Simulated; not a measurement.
# AlH7O4Si: one molecule under many settings, part 2 of 2

Gaussian basis; the settings change from run to run.

## (9) revPBE/aug-cc-pVTZ

This run has D3(BJ) with three-body dispersion.

in.yaml

```yaml
crystal:
  periodic: [false, false, false]
  atoms:
    - {symbol: O, position_ang: [-0.809925, -0.244048, -0.987390]}
    - {symbol: Al, position_ang: [-0.171013, -0.954609, 0.516318]}
    - {symbol: O, position_ang: [1.015766, -2.171936, 0.432901]}
    - {symbol: O, position_ang: [-1.403608, -0.968446, 1.693896]}
    - {symbol: O, position_ang: [0.804860, 0.625339, 0.430582]}
    - {symbol: Si, position_ang: [0.285561, 1.520875, -0.990627]}
    - {symbol: H, position_ang: [-1.750120, -0.136488, -1.131795]}
    - {symbol: H, position_ang: [0.847786, -3.095879, 0.598458]}
    - {symbol: H, position_ang: [-1.359210, -1.489872, 2.491555]}
    - {symbol: H, position_ang: [1.582231, 0.943512, 0.891361]}
    - {symbol: H, position_ang: [0.793534, 1.067839, -2.302935]}
    - {symbol: H, position_ang: [-1.032167, 2.200866, -0.954625]}
    - {symbol: H, position_ang: [1.216605, 2.668151, -0.672799]}
basis:
  gaussian: {orbitals: aug-cc-pVTZ}
hamiltonian: {xc: {name: revPBE}, dispersion: d3bjatm}
```

Started as:

```sh
dft run in.yaml --threads 4 --pin off --events-out ev --progress --plain --max-ram 11315MiB
```

What it wrote:

```text
Functional definition: revPBE
  name "revPBE"
  cite "Zhang & Yang, Phys. Rev. Lett. 80, 890 (1998) doi:10.1103/PhysRevLett.80.890"
  cite "Perdew, Burke & Ernzerhof, Phys. Rev. Lett. 77, 3865 (1996) doi:10.1103/PhysRevLett.77.3865"
  parameter kappa = 1.245
  parameter beta = 0.06672455060314922
  exchange = pbe_x(kappa = kappa, mu = beta*pi^2/3)
  correlation = pbe_c(beta = beta)
2010 factors; their error is unknown
mean field evaluation 1: about -22756.1038 eV, gradient 1.3e2 eV
mean field evaluation 2: about -22539.9498 eV, gradient 3.0e2 eV
mean field evaluation 4: about -22779.0884 eV, gradient 3.6e1 eV
mean field evaluation 8: about -22780.9691 eV, gradient 3.7e-1 eV
mean field evaluation 16: about -22780.9392 eV, gradient 1.1e-4 eV
mean field -22780.93918138 eV, -837.1840734405 hartree, gradient 3.9e-5 eV, S^2 0.000000; 0 other end points of the search recorded, 0 dependent functions left out
reference -22780.93927780 eV, -837.1840769841 hartree; 33, 33 occupied and 412, 412 virtual orbitals, 2010 factors
Total energy: -22781.61535547 eV, -837.2089223802 hartree
```

Run time: 6.5 s. Hardware: 4 threads of Arm Neoverse V2, shared host; peak memory 1.1 GiB.

## (10) wB97X/x2c-TZVPPall

in.yaml, as its differences from that of step 9:

```diff
@@ -17,3 +17,4 @@
 basis:
-  gaussian: {orbitals: aug-cc-pVTZ}
-hamiltonian: {xc: {name: revPBE}, dispersion: d3bjatm}
+  gaussian: {orbitals: x2c-TZVPPall}
+hamiltonian: {xc: {name: wB97X}}
+output: {forces: true}
```

The command is unchanged.

What it wrote:

```text
Functional definition: wB97X
  name "wB97X"
  cite "Chai & Head-Gordon, J. Chem. Phys. 128, 084106 (2008) doi:10.1063/1.2834918"
  cite "Becke, J. Chem. Phys. 107, 8554 (1997) doi:10.1063/1.475007"
  parameter omega = 0.3/bohr
  parameter cx = 0.157706
  parameter cx1 = 0.726479
  parameter cx2 = 1.04760
  parameter cx3 = -5.70635
  parameter cx4 = 13.2794
  parameter css1 = -4.33879
  parameter css2 = 18.2308
  parameter css3 = -31.7430
  parameter css4 = 17.2901
  parameter cos1 = 2.37031
  parameter cos2 = -11.3995
  parameter cos3 = 6.58405
  parameter cos4 = -3.78132
  # The coefficients of nought are those of the uniform gas.
  exchange = spin_sum(e_x_unif_sr(omega)*poly(b97_u_x, 1 - cx, cx1, cx2, cx3, cx4)) + cx*exact_x_sr(omega)
      + exact_x_lr(omega)
  correlation = spin_sum(e_c_pw_same_spin*poly(b97_u_same, 1, css1, css2, css3, css4))
      + integral(e_c_pw_opposite_spin*poly(b97_u_opposite, 1, cos1, cos2, cos3, cos4))
1586 factors; their error is unknown
370 factors; integrals over basis functions are off by at most 9.7e-6 eV
mean field evaluation 1: about -22806.4385 eV, gradient 9.3e1 eV
mean field evaluation 2: about -22804.0200 eV, gradient 1.0e2 eV
mean field evaluation 4: about -22819.7382 eV, gradient 1.6e0 eV
mean field evaluation 8: about -22819.7685 eV, gradient 3.8e-2 eV
mean field evaluation 16: about -22819.7685 eV, gradient 2.2e-5 eV
mean field -22819.76848859 eV, -838.6110241611 hartree, gradient 2.2e-5 eV, S^2 0.000000; 0 other end points of the search recorded, 0 dependent functions left out
the calculation of the forces begins
reference -22819.76844502 eV, -838.6110225598 hartree; 33, 33 occupied and 273, 273 virtual orbitals, 1586 factors
Total energy: -22819.76844502 eV, -838.6110225598 hartree
Relativity: scalar
Atom 0 at    -0.809925    -0.244048    -0.987390 Å, force    -0.261892    -0.032075    -0.031219 eV/Å
Atom 1 at    -0.171013    -0.954609     0.516318 Å, force    -0.016123    -0.045623    -0.004972 eV/Å
Atom 2 at     1.015766    -2.171936     0.432901 Å, force    -0.075264    -0.174530     0.048163 eV/Å
Atom 3 at    -1.403608    -0.968446     1.693896 Å, force     0.047743    -0.120461     0.145491 eV/Å
Atom 4 at     0.804860     0.625339     0.430582 Å, force     0.222517     0.085557     0.147996 eV/Å
Atom 5 at     0.285561     1.520875    -0.990627 Å, force     0.049641     0.245362    -0.181088 eV/Å
Atom 6 at    -1.750120    -0.136488    -1.131795 Å, force     0.138967    -0.038065    -0.011498 eV/Å
Atom 7 at     0.847786    -3.095879     0.598458 Å, force     0.072875     0.120240    -0.033329 eV/Å
Atom 8 at    -1.359210    -1.489872     2.491555 Å, force    -0.051779     0.092611    -0.099899 eV/Å
Atom 9 at     1.582231     0.943512     0.891361 Å, force    -0.127797    -0.048257    -0.062381 eV/Å
Atom 10 at     0.793534     1.067839    -2.302935 Å, force    -0.034057     0.033991     0.097026 eV/Å
Atom 11 at    -1.032167     2.200866    -0.954625 Å, force     0.086701    -0.056384     0.003500 eV/Å
Atom 12 at     1.216605     2.668151    -0.672799 Å, force    -0.051533    -0.062368    -0.017791 eV/Å
Dipole moment:    -0.020457    -0.137547     0.274999 e Å
```

Run time: 13 s. Hardware: 4 threads of Arm Neoverse V2, shared host; peak memory 1.3 GiB.

Largest force 0.309 eV/Å, dipole 1.48 D.

## (11) All runs side by side

| level | charge | multiplicity | geometry | functions | energy (eV) | time |
| --- | --- | --- | --- | --- | --- | --- |
| r2SCAN/def2-SVPD | 1 | 2 | shaken | 196 | -22756.545 | 41 s |
| PBEsol/aug-cc-pVTZ | 0 | 1 | shaken | 445 | -22709.840 | 8.5 s |
| r2SCANh/6-31G | 0 | 1 | relaxed | 76 | -22771.623 | 2.5 s |
| SVWN5/def2-TZVPD | 0 | 1 | relaxed | 309 | -22668.574 | 23 s |
| r2SCAN0/aug-cc-pVTZ | 0 | 1 | relaxed | 445 | -22780.681 | 25 s |
| HF/def2-SVPD | 0 | 1 | shaken | 196 | -22694.704 | 0.9 s |
| PBE/aug-cc-pVTZ | 0 | 1 | shaken | 445 | -22768.332 | 80 s |
| revPBE/aug-cc-pVTZ | 0 | 1 | relaxed | 445 | -22781.615 | 6.5 s |
| wB97X/x2c-TZVPPall | 0 | 1 | relaxed | 306 | -22819.768 | 13 s |

## (12) Summary of results

What follows sums up all 2 parts.

```
                                         quantity                  value
                                             runs                      9
                                         quickest    HF/def2-SVPD, 0.9 s
                                          slowest  PBE/aug-cc-pVTZ, 80 s
spread of total energies, same state and geometry               151.2 eV
                  dipole, same state and geometry         1.38 to 1.88 D
```

Run time spans a factor of 89, from HF/def2-SVPD to PBE/aug-cc-pVTZ. The jobs differ in tasks and options as well as level. Total energies at one charge and spin differ by 151 eV between levels, so only differences within one level mean anything. Some of these runs are scalar-relativistic and others not, which shifts the totals of all-electron atoms past neon by several eV an atom and more; core potentials, where a basis has them, take the core out of the total altogether. At the PBE0-D4/def2-TZVP geometry and in the same state, the sound runs without point charges leave forces up to 1.60 eV/Å (r2SCANh/6-31G), against 13.2 eV/Å where the atoms were moved. At that geometry and state the dipole changes by 36 % between the lowest and highest value.
